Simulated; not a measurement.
# GeN (quartet): the correlation ladder at distance Ge1–N2 = 2.169 Å, cc-pVDZ

How much of the correlation energy of GeN (quartet) does each wave-function method recover here?

The runs use an electronic-structure code, Gaussian basis; cc-pVDZ, core rule «outside noble gas», up to 15 orbitals frozen.

Plan: UHF; CCSD(T) on ROHF; CCSD(T) on UHF; BCCD(T) on ROHF; CISD as a restricted active space (open shells left free, so some higher excitations enter); CCSDT(Q) on ROHF; CCSDT(Q) on UHF; CISDTQ; CCSDTQ on ROHF; CCSDTQ on UHF; CASSCF and MRCISD+Q, 5 electrons in 5 orbitals; CASSCF and NEVPT2, 5 electrons in 5 orbitals; CASSCF and MRCISD+Q, 9 electrons in 8 orbitals; CASSCF and NEVPT2, 9 electrons in 8 orbitals; Full CI.

2 further runs of the same task are left out: 1 for a known fault of the program, 1 that didn't finish. Runs told in other sessions of the task aren't counted.

### 1 What is computed

The geometry derives from a PBE0/def2-TZVP stationary point (not a proven minimum). One bond is set to the value named and the two fragments are kept rigid. No spin-orbit coupling is included. The filled d shell of Ge may be among the frozen orbitals whatever the setting's name suggests.

2 atoms, charge 0, spin multiplicity 4.

Atoms are counted from 1 here; the program's logs count them from 0.

Bond lengths: Ge1–N2 2.169 Å.

In the tables R marks a restricted open-shell determinant and U an unrestricted one; 'pair' is the active space of 5 electrons in 5 orbitals; 'valence' is the active space of 9 electrons in 8 orbitals; energies count from the table's Hartree-Fock row.

### 2 UHF

in.yaml

```yaml
crystal:
  periodic: [false, false, false]
  atoms:
    - {symbol: Ge, position_ang: [0.000000, 0.000000, 0.000000]}
    - {symbol: N, position_ang: [0.000000, 0.000000, 2.169000]}
basis:
  gaussian: {orbitals: cc-pVDZ}
magnetization: {spin_polarized: true, initial_magnetization: 3}
hamiltonian: {xc: hf}
output: {orbitals: {seedname: orbitals}}
```

Started as:

```console
dft run in.yaml --threads 1 --pin off --events-out ev --progress --plain --max-ram 2880MiB --backend cpu
```

Output:

```text
Functional definition: HF
  name "HF"
  cite "Fock, Z. Phys. 61, 126 (1930) doi:10.1007/BF01340294"
  parent pbe
  exchange = exact_x
  correlation = 0
465 factors; integrals over basis functions are off by at most 5.8e-4 eV
mean field evaluation 1: about -57950.5999 eV, gradient 8.9e0 eV
mean field evaluation 2: about -57950.6018 eV, gradient 8.9e0 eV
mean field evaluation 4: about -57951.2470 eV, gradient 1.4e0 eV
mean field evaluation 8: about -57951.2871 eV, gradient 2.5e-1 eV
mean field evaluation 16: about -57950.9944 eV, gradient 1.9e0 eV
mean field evaluation 32: about -57950.9996 eV, gradient 3.8e-1 eV
mean field evaluation 64: about -57949.8174 eV, gradient 1.0e0 eV
mean field evaluation 96: about -57950.3051 eV, gradient 1.5e0 eV
mean field evaluation 128: about -57950.4451 eV, gradient 3.4e0 eV
mean field evaluation 160: about -57949.8349 eV, gradient 6.9e0 eV
mean field -57951.29388771 eV, -2129.6707695755 hartree, gradient 8.1e-6 eV, S^2 3.896008; 8 other end points of the search recorded, 0 dependent functions left out
reference -57951.29388771 eV, -2129.6707695755 hartree; 21, 18 occupied and 20, 23 virtual orbitals, 465 factors
Total energy: -57951.29388771 eV, -2129.6707695755 hartree
```

It took 2.4 s on 1 thread of AMD EPYC 7R13, shared host.

From the report: ⟨S²⟩ of the determinant 3.896 (pure quartet: 3.75).

### 3 CCSD(T) on ROHF

in.yaml

```yaml
crystal:
  periodic: [false, false, false]
  atoms:
    - {symbol: Ge, position_ang: [0.000000, 0.000000, 0.000000]}
    - {symbol: N, position_ang: [0.000000, 0.000000, 2.169000]}
basis:
  gaussian: {orbitals: cc-pVDZ}
magnetization: {spin_polarized: false, initial_magnetization: 3}
correlation: {method: ccsd_t, electrons: outside_noble_gas}
output: {forces: true}
```

Launched as before.

Output (excerpt; [...] marks lines left out):

```text
Functional definition: HF
  name "HF"
  cite "Fock, Z. Phys. 61, 126 (1930) doi:10.1007/BF01340294"
  parent pbe
[...]
465 factors; integrals over basis functions are off by at most 5.8e-4 eV
[...]
mean field -57950.95341377 eV, -2129.6582573891 hartree, gradient 2.4e-6 eV, S^2 3.750000; 16 other end points of the search recorded, 0 dependent functions left out
[...]
determinant -57950.95341377 eV, -2129.6582573891 hartree, with singles and doubles -57956.18874469 eV, -2129.8506522515 hartree
determinant -57949.79712879 eV, -2129.6157646998 hartree, with singles and doubles -57955.42902664 eV, -2129.8227331282 hartree
determinant -57949.53428810 eV, -2129.6061054827 hartree, with singles and doubles -57954.94482297 eV, -2129.8049389717 hartree
determinant -57949.46579815 eV, -2129.6035885233 hartree, with singles and doubles -57954.93692858 eV, -2129.8046488583 hartree
[...]
determinant -57947.80367765 eV, -2129.5425067216 hartree, with singles and doubles -57953.16818798 eV, -2129.7396488400 hartree
15 core orbitals not correlated: weight in the atoms' cores, before any rotation towards them, 1.000 or more for the frozen orbitals, at most 0.000 for the correlated occupied ones
reference -57950.95341377 eV, -2129.6582573891 hartree; 6, 3 occupied and 20, 23 virtual orbitals, 465 factors
second order -4.15998562 eV of doubles, -0.15186680 eV of singles
cycle   1  -5.23569070 eV  change   -3.6e-4 eV  update   1.9e-3
[...]
cycle  12  -5.23771634 eV  change   -1.3e-7 eV  update   4.0e-7
perturbative correction -0.15001280 eV, -0.0055128689 hartree
[...]
Total energy: -57956.34114292 eV, -2129.8562527833 hartree
Atom 0 at     0.000000     0.000000     0.000000 Å, force     0.000000     0.000000     0.845909 eV/Å
Atom 1 at     0.000000     0.000000     2.169000 Å, force    -0.000000    -0.000000    -0.845909 eV/Å
Dipole moment:     0.000000    -0.000000    -0.334477 e Å
```

Wall time 7.5 s (1 thread of AMD EPYC 7R13, shared host).

From the report: correlation -5.3877 eV; T1 0.032; largest double amplitude 0.11.

### 4 CCSD(T) on UHF

Edit in.yaml of step 3 so:

```diff
@@ -7,3 +7,3 @@
   gaussian: {orbitals: cc-pVDZ}
-magnetization: {spin_polarized: false, initial_magnetization: 3}
+magnetization: {spin_polarized: true, initial_magnetization: 3}
 correlation: {method: ccsd_t, electrons: outside_noble_gas}
```

The command is unchanged.

Output (excerpt; [...] marks lines left out):

```text
Functional definition: HF
  name "HF"
  cite "Fock, Z. Phys. 61, 126 (1930) doi:10.1007/BF01340294"
  parent pbe
[...]
465 factors; integrals over basis functions are off by at most 5.8e-4 eV
[...]
mean field -57951.29388771 eV, -2129.6707695755 hartree, gradient 5.6e-6 eV, S^2 3.896008; 15 other end points of the search recorded, 0 dependent functions left out
determinant -57951.29388771 eV, -2129.6707695755 hartree, with singles and doubles -57956.19467150 eV, -2129.8508700581 hartree
determinant -57950.89606314 eV, -2129.6561497923 hartree, with singles and doubles -57955.50653888 eV, -2129.8255816504 hartree
determinant -57949.88398445 eV, -2129.6189565866 hartree, with singles and doubles -57955.14964572 eV, -2129.8124660690 hartree
determinant -57949.80814064 eV, -2129.6161693779 hartree, with singles and doubles -57954.96337539 eV, -2129.8056207605 hartree
[...]
determinant -57948.60641377 eV, -2129.5720067298 hartree, with singles and doubles -57953.03083178 eV, -2129.7346010926 hartree
15 core orbitals not correlated: weight in the atoms' cores, before any rotation towards them, 0.999 or more for the frozen orbitals, at most 0.000 for the correlated occupied ones
reference -57951.29388771 eV, -2129.6707695755 hartree; 6, 3 occupied and 20, 23 virtual orbitals, 465 factors
second order -3.89019829 eV of doubles, -0.00000000 eV of singles
cycle   1  -4.90118209 eV  change   -4.0e-4 eV  update   2.6e-3
[...]
cycle  13  -4.90569425 eV  change    3.7e-7 eV  update   2.2e-7
perturbative correction -0.14097048 eV, -0.0051805697 hartree
[...]
Total energy: -57956.34055244 eV, -2129.8562310837 hartree
Atom 0 at     0.000000     0.000000     0.000000 Å, force    -0.000000    -0.000000     0.892396 eV/Å
Atom 1 at     0.000000     0.000000     2.169000 Å, force     0.000000    -0.000000    -0.892396 eV/Å
Dipole moment:     0.000000    -0.000000    -0.338221 e Å
```

It took 7 s on 1 thread of AMD EPYC 7R13, shared host.

From the report: ⟨S²⟩ of the determinant 3.896 (pure quartet: 3.75); correlation -5.0467 eV; T1 0.038; largest double amplitude 0.11.

### 5 BCCD(T) on ROHF

in.yaml

```yaml
crystal:
  periodic: [false, false, false]
  atoms:
    - {symbol: Ge, position_ang: [0.000000, 0.000000, 0.000000]}
    - {symbol: N, position_ang: [0.000000, 0.000000, 2.169000]}
basis:
  gaussian: {orbitals: cc-pVDZ}
magnetization: {spin_polarized: false, initial_magnetization: 3}
correlation: {method: bccd_t, electrons: outside_noble_gas}
```

Launched as before.

Output (excerpt; [...] marks lines left out):

```text
Functional definition: HF
  name "HF"
  cite "Fock, Z. Phys. 61, 126 (1930) doi:10.1007/BF01340294"
  parent pbe
[...]
465 factors; integrals over basis functions are off by at most 5.8e-4 eV
[...]
mean field -57950.95341377 eV, -2129.6582573891 hartree, gradient 2.4e-6 eV, S^2 3.750000; 16 other end points of the search recorded, 0 dependent functions left out
[...]
determinant -57950.95341377 eV, -2129.6582573891 hartree, with singles and doubles -57956.18874469 eV, -2129.8506522515 hartree
determinant -57949.79712879 eV, -2129.6157646998 hartree, with singles and doubles -57955.42902664 eV, -2129.8227331282 hartree
determinant -57949.53428810 eV, -2129.6061054827 hartree, with singles and doubles -57954.94482297 eV, -2129.8049389717 hartree
determinant -57949.46579815 eV, -2129.6035885233 hartree, with singles and doubles -57954.93692858 eV, -2129.8046488583 hartree
determinant -57949.41959198 eV, -2129.6018904779 hartree, with singles and doubles -57954.95799488 eV, -2129.8054230306 hartree
determinant -57947.80367765 eV, -2129.5425067216 hartree, with singles and doubles -57953.16818798 eV, -2129.7396488400 hartree
15 core orbitals not correlated: weight in the atoms' cores, before any rotation towards them, 1.000 or more for the frozen orbitals, at most 0.000 for the correlated occupied ones
reference -57950.95341377 eV, -2129.6582573891 hartree; 6, 3 occupied and 20, 23 virtual orbitals, 465 factors
second order -4.15998562 eV of doubles, -0.15186680 eV of singles
cycle   1  -5.22798076 eV  change    7.4e-3 eV  update   1.2e-2
[...]
cycle  12  -5.22596840 eV  change    4.3e-6 eV  update   4.2e-6
perturbative correction -0.15802307 eV, -0.0058072408 hartree
Total energy: -57956.33740524 eV, -2129.8561154262 hartree
```

Wall time 6 s (1 thread of AMD EPYC 7R13, shared host).

From the report: correlation -5.3840 eV; largest double amplitude 0.10.

### 6 CISD as a restricted active space (open shells left free, so some higher excitations enter)

Edit in.yaml of step 5 so:

```diff
@@ -8,2 +8,2 @@
 magnetization: {spin_polarized: false, initial_magnetization: 3}
-correlation: {method: bccd_t, electrons: outside_noble_gas}
+correlation: {active_space: {ras: {orbitals: [3, 3, 20], electrons: 9, max_holes: 2, max_particles: 2}, fixed_orbitals: true}}
```

Launched as before.

Output (excerpt; [...] marks lines left out):

```text
Functional definition: HF
  name "HF"
  cite "Fock, Z. Phys. 61, 126 (1930) doi:10.1007/BF01340294"
  parent pbe
[...]
465 factors; integrals over basis functions are off by at most 5.8e-4 eV
[...]
mean field -57950.95341377 eV, -2129.6582573891 hartree, gradient 2.4e-6 eV, S^2 3.750000; 14 other end points of the search recorded, 0 dependent functions left out
reference -57950.95341377 eV, -2129.6582573891 hartree; 21, 18 occupied and 20, 23 virtual orbitals, 465 factors
state -57955.88835821 eV, -2129.8396132522 hartree
Total energy: -57955.88835821 eV, -2129.8396132522 hartree
```

Wall time 2.8 s (1 thread of AMD EPYC 7R13, shared host).

From the report: 12,548 determinants.

### 7 CCSDT(Q) on ROHF

Edit in.yaml of step 6 so:

```diff
@@ -8,2 +8,2 @@
 magnetization: {spin_polarized: false, initial_magnetization: 3}
-correlation: {active_space: {ras: {orbitals: [3, 3, 20], electrons: 9, max_holes: 2, max_particles: 2}, fixed_orbitals: true}}
+correlation: {method: ccsdt_q, electrons: outside_noble_gas}
```

Launched as before.

Output (excerpt; [...] marks lines left out):

```text
Functional definition: HF
  name "HF"
  cite "Fock, Z. Phys. 61, 126 (1930) doi:10.1007/BF01340294"
  parent pbe
[...]
765 factors; integrals over basis functions are off by at most 1.8e-7 eV
[...]
mean field -57950.95349903 eV, -2129.6582605221 hartree, gradient 4.6e-6 eV, S^2 3.750000; 16 other end points of the search recorded, 0 dependent functions left out
[...]
determinant -57950.95349903 eV, -2129.6582605221 hartree, with singles and doubles -57956.18882934 eV, -2129.8506553626 hartree
determinant -57949.79720462 eV, -2129.6157674864 hartree, with singles and doubles -57955.42909798 eV, -2129.8227357500 hartree
determinant -57949.53438028 eV, -2129.6061088702 hartree, with singles and doubles -57954.94491027 eV, -2129.8049421800 hartree
determinant -57949.46589892 eV, -2129.6035922267 hartree, with singles and doubles -57954.93701952 eV, -2129.8046522003 hartree
determinant -57949.41969284 eV, -2129.6018941844 hartree, with singles and doubles -57954.95808742 eV, -2129.8054264311 hartree
determinant -57947.80377115 eV, -2129.5425101577 hartree, with singles and doubles -57953.16827689 eV, -2129.7396521074 hartree
15 core orbitals not correlated: weight in the atoms' cores, before any rotation towards them, 1.000 or more for the frozen orbitals, at most 0.000 for the correlated occupied ones
reference -57950.95349903 eV, -2129.6582605221 hartree; 6, 3 occupied and 20, 23 virtual orbitals, 765 factors
second order -4.15999021 eV of doubles, -0.15186644 eV of singles
cycle   1  -4.91891790 eV  change   -6.0e-1 eV  update   8.3e-2
[...]
cycle  26  -5.43225245 eV  change   -4.3e-7 eV  update   5.3e-7
perturbative correction -0.01311773 eV, -0.0004820675 hartree
Total energy: -57956.39886920 eV, -2129.8583741850 hartree
```

Wall time 12 s (1 thread of AMD EPYC 7R13, shared host).

From the report: correlation -5.4454 eV; T1 0.032; largest double amplitude 0.12.

### 8 CCSDT(Q) on UHF

Edit in.yaml of step 7 so:

```diff
@@ -7,3 +7,3 @@
   gaussian: {orbitals: cc-pVDZ}
-magnetization: {spin_polarized: false, initial_magnetization: 3}
+magnetization: {spin_polarized: true, initial_magnetization: 3}
 correlation: {method: ccsdt_q, electrons: outside_noble_gas}
```

The command is unchanged.

Output (excerpt; [...] marks lines left out):

```text
Functional definition: HF
  name "HF"
  cite "Fock, Z. Phys. 61, 126 (1930) doi:10.1007/BF01340294"
  parent pbe
[...]
765 factors; integrals over basis functions are off by at most 1.8e-7 eV
[...]
mean field -57951.29397273 eV, -2129.6707726999 hartree, gradient 3.1e-6 eV, S^2 3.896009; 18 other end points of the search recorded, 0 dependent functions left out
determinant -57951.29397273 eV, -2129.6707726999 hartree, with singles and doubles -57956.19475578 eV, -2129.8508731553 hartree
determinant -57950.89614237 eV, -2129.6561527039 hartree, with singles and doubles -57955.50661181 eV, -2129.8255843305 hartree
determinant -57949.88406487 eV, -2129.6189595419 hartree, with singles and doubles -57955.14971252 eV, -2129.8124685239 hartree
determinant -57949.80823022 eV, -2129.6161726699 hartree, with singles and doubles -57954.96345973 eV, -2129.8056238598 hartree
determinant -57949.19272207 eV, -2129.5935531625 hartree, with singles and doubles -57953.59098139 eV, -2129.7551862113 hartree
determinant -57948.60649362 eV, -2129.5720096644 hartree, with singles and doubles -57953.03091331 eV, -2129.7346040888 hartree
determinant -57948.05893653 eV, -2129.5518873122 hartree, with singles and doubles -57953.17930565 eV, -2129.7400574069 hartree
15 core orbitals not correlated: weight in the atoms' cores, before any rotation towards them, 0.999 or more for the frozen orbitals, at most 0.000 for the correlated occupied ones
reference -57951.29397273 eV, -2129.6707726999 hartree; 6, 3 occupied and 20, 23 virtual orbitals, 765 factors
second order -3.89020180 eV of doubles, -0.00000000 eV of singles
cycle   1  -4.49731945 eV  change   -6.1e-1 eV  update   8.4e-2
[...]
cycle  26  -5.09599574 eV  change   -1.4e-7 eV  update   3.4e-7
perturbative correction -0.01404268 eV, -0.0005160589 hartree
Total energy: -57956.40401115 eV, -2129.8585631481 hartree
```

Run time: 16 s. Hardware: 1 thread of AMD EPYC 7R13, shared host.

From the report: ⟨S²⟩ of the determinant 3.896 (pure quartet: 3.75); correlation -5.1100 eV; T1 0.042; largest double amplitude 0.12.

### 9 CISDTQ

in.yaml

```yaml
crystal:
  periodic: [false, false, false]
  atoms:
    - {symbol: Ge, position_ang: [0.000000, 0.000000, 0.000000]}
    - {symbol: N, position_ang: [0.000000, 0.000000, 2.169000]}
basis:
  gaussian: {orbitals: cc-pVDZ}
magnetization: {spin_polarized: false, initial_magnetization: 3}
correlation: {active_space: {ras: {orbitals: [3, 3, 20], electrons: 9, max_holes: 4, max_particles: 4}, fixed_orbitals: true}}
```

Started as:

```console
dft run in.yaml --threads 2 --pin off --events-out ev --progress --plain --max-ram 34560MiB --backend cuda --devices 0, --max-vram 37GiB
```

Output (excerpt; [...] marks lines left out):

```text
Functional definition: HF
  name "HF"
  cite "Fock, Z. Phys. 61, 126 (1930) doi:10.1007/BF01340294"
  parent pbe
[...]
465 factors; integrals over basis functions are off by at most 5.8e-4 eV
[...]
mean field -57950.95341377 eV, -2129.6582573891 hartree, gradient 2.4e-6 eV, S^2 3.750000; 14 other end points of the search recorded, 0 dependent functions left out
reference -57950.95341377 eV, -2129.6582573891 hartree; 21, 18 occupied and 20, 23 virtual orbitals, 465 factors
state -57956.38296652 eV, -2129.8577897724 hartree
Total energy: -57956.38296652 eV, -2129.8577897724 hartree
```

Run time: 14 s. Hardware: 1 × H100 (card shared with other runs) with 2 threads of AMD EPYC 7R13, shared host; peak host memory 1 GiB.

From the report: 2,942,804 determinants.

### 10 CCSDTQ on ROHF

Edit in.yaml of step 9 so:

```diff
@@ -8,2 +8,2 @@
 magnetization: {spin_polarized: false, initial_magnetization: 3}
-correlation: {active_space: {ras: {orbitals: [3, 3, 20], electrons: 9, max_holes: 4, max_particles: 4}, fixed_orbitals: true}}
+correlation: {method: ccsdtq, electrons: outside_noble_gas}
```

The command is unchanged.

Output (excerpt; [...] marks lines left out):

```text
Functional definition: HF
  name "HF"
  cite "Fock, Z. Phys. 61, 126 (1930) doi:10.1007/BF01340294"
  parent pbe
[...]
765 factors; integrals over basis functions are off by at most 1.8e-7 eV
[...]
mean field -57950.95349903 eV, -2129.6582605221 hartree, gradient 4.6e-6 eV, S^2 3.750000; 16 other end points of the search recorded, 0 dependent functions left out
[...]
determinant -57950.95349903 eV, -2129.6582605221 hartree, with singles and doubles -57956.18882677 eV, -2129.8506552682 hartree
determinant -57949.79720462 eV, -2129.6157674864 hartree, with singles and doubles -57955.42909602 eV, -2129.8227356780 hartree
determinant -57949.53438028 eV, -2129.6061088702 hartree, with singles and doubles -57954.94490625 eV, -2129.8049420321 hartree
determinant -57949.46589892 eV, -2129.6035922267 hartree, with singles and doubles -57954.93701737 eV, -2129.8046521212 hartree
determinant -57949.41969284 eV, -2129.6018941844 hartree, with singles and doubles -57954.95808528 eV, -2129.8054263524 hartree
determinant -57947.80377115 eV, -2129.5425101577 hartree, with singles and doubles -57953.16827758 eV, -2129.7396521327 hartree
15 core orbitals not correlated: weight in the atoms' cores, before any rotation towards them, 1.000 or more for the frozen orbitals, at most 0.000 for the correlated occupied ones
reference -57950.95349903 eV, -2129.6582605221 hartree; 6, 3 occupied and 20, 23 virtual orbitals, 765 factors
second order -4.15999021 eV of doubles, -0.15186644 eV of singles
cycle   1  -4.91891912 eV  change   -6.0e-1 eV  update   8.3e-2
[...]
cycle  27  -5.44653516 eV  change    2.2e-7 eV  update   1.0e-6
Total energy: -57956.40003419 eV, -2129.8584169976 hartree
```

Wall time 22 s (1 × H100 (card shared with other runs) with 2 threads of AMD EPYC 7R13, shared host); peak host memory 0.89 GiB.

From the report: correlation -5.4465 eV; T1 0.032; largest double amplitude 0.12.

### 11 CCSDTQ on UHF

Edit in.yaml of step 10 so:

```diff
@@ -7,3 +7,3 @@
   gaussian: {orbitals: cc-pVDZ}
-magnetization: {spin_polarized: false, initial_magnetization: 3}
+magnetization: {spin_polarized: true, initial_magnetization: 3}
 correlation: {method: ccsdtq, electrons: outside_noble_gas}
```

Same command.

Output (excerpt; [...] marks lines left out):

```text
Functional definition: HF
  name "HF"
  cite "Fock, Z. Phys. 61, 126 (1930) doi:10.1007/BF01340294"
  parent pbe
[...]
765 factors; integrals over basis functions are off by at most 1.8e-7 eV
[...]
mean field -57951.29397273 eV, -2129.6707726999 hartree, gradient 3.1e-6 eV, S^2 3.896009; 18 other end points of the search recorded, 0 dependent functions left out
determinant -57951.29397273 eV, -2129.6707726999 hartree, with singles and doubles -57956.19475384 eV, -2129.8508730839 hartree
determinant -57950.89614237 eV, -2129.6561527039 hartree, with singles and doubles -57955.50660600 eV, -2129.8255841172 hartree
determinant -57949.88406487 eV, -2129.6189595419 hartree, with singles and doubles -57955.14971004 eV, -2129.8124684326 hartree
determinant -57949.80823022 eV, -2129.6161726699 hartree, with singles and doubles -57954.96345858 eV, -2129.8056238178 hartree
determinant -57949.19272207 eV, -2129.5935531625 hartree, with singles and doubles -57953.59097650 eV, -2129.7551860316 hartree
determinant -57948.60649362 eV, -2129.5720096644 hartree, with singles and doubles -57953.03090822 eV, -2129.7346039020 hartree
determinant -57948.05893653 eV, -2129.5518873122 hartree, with singles and doubles -57953.17930219 eV, -2129.7400572798 hartree
15 core orbitals not correlated: weight in the atoms' cores, before any rotation towards them, 0.999 or more for the frozen orbitals, at most 0.000 for the correlated occupied ones
reference -57951.29397273 eV, -2129.6707726999 hartree; 6, 3 occupied and 20, 23 virtual orbitals, 765 factors
second order -3.89020180 eV of doubles, -0.00000000 eV of singles
cycle   1  -4.49732059 eV  change   -6.1e-1 eV  update   8.4e-2
[...]
cycle  29  -5.10990843 eV  change   -1.2e-7 eV  update   4.0e-7
Total energy: -57956.40388116 eV, -2129.8585583712 hartree
```

Wall time 26 s (1 × H100 (card shared with other runs) with 2 threads of AMD EPYC 7R13, shared host); peak host memory 0.89 GiB.

From the report: ⟨S²⟩ of the determinant 3.896 (pure quartet: 3.75); correlation -5.1099 eV; T1 0.042; largest double amplitude 0.12.

(Part 1 of 2 ends here.)
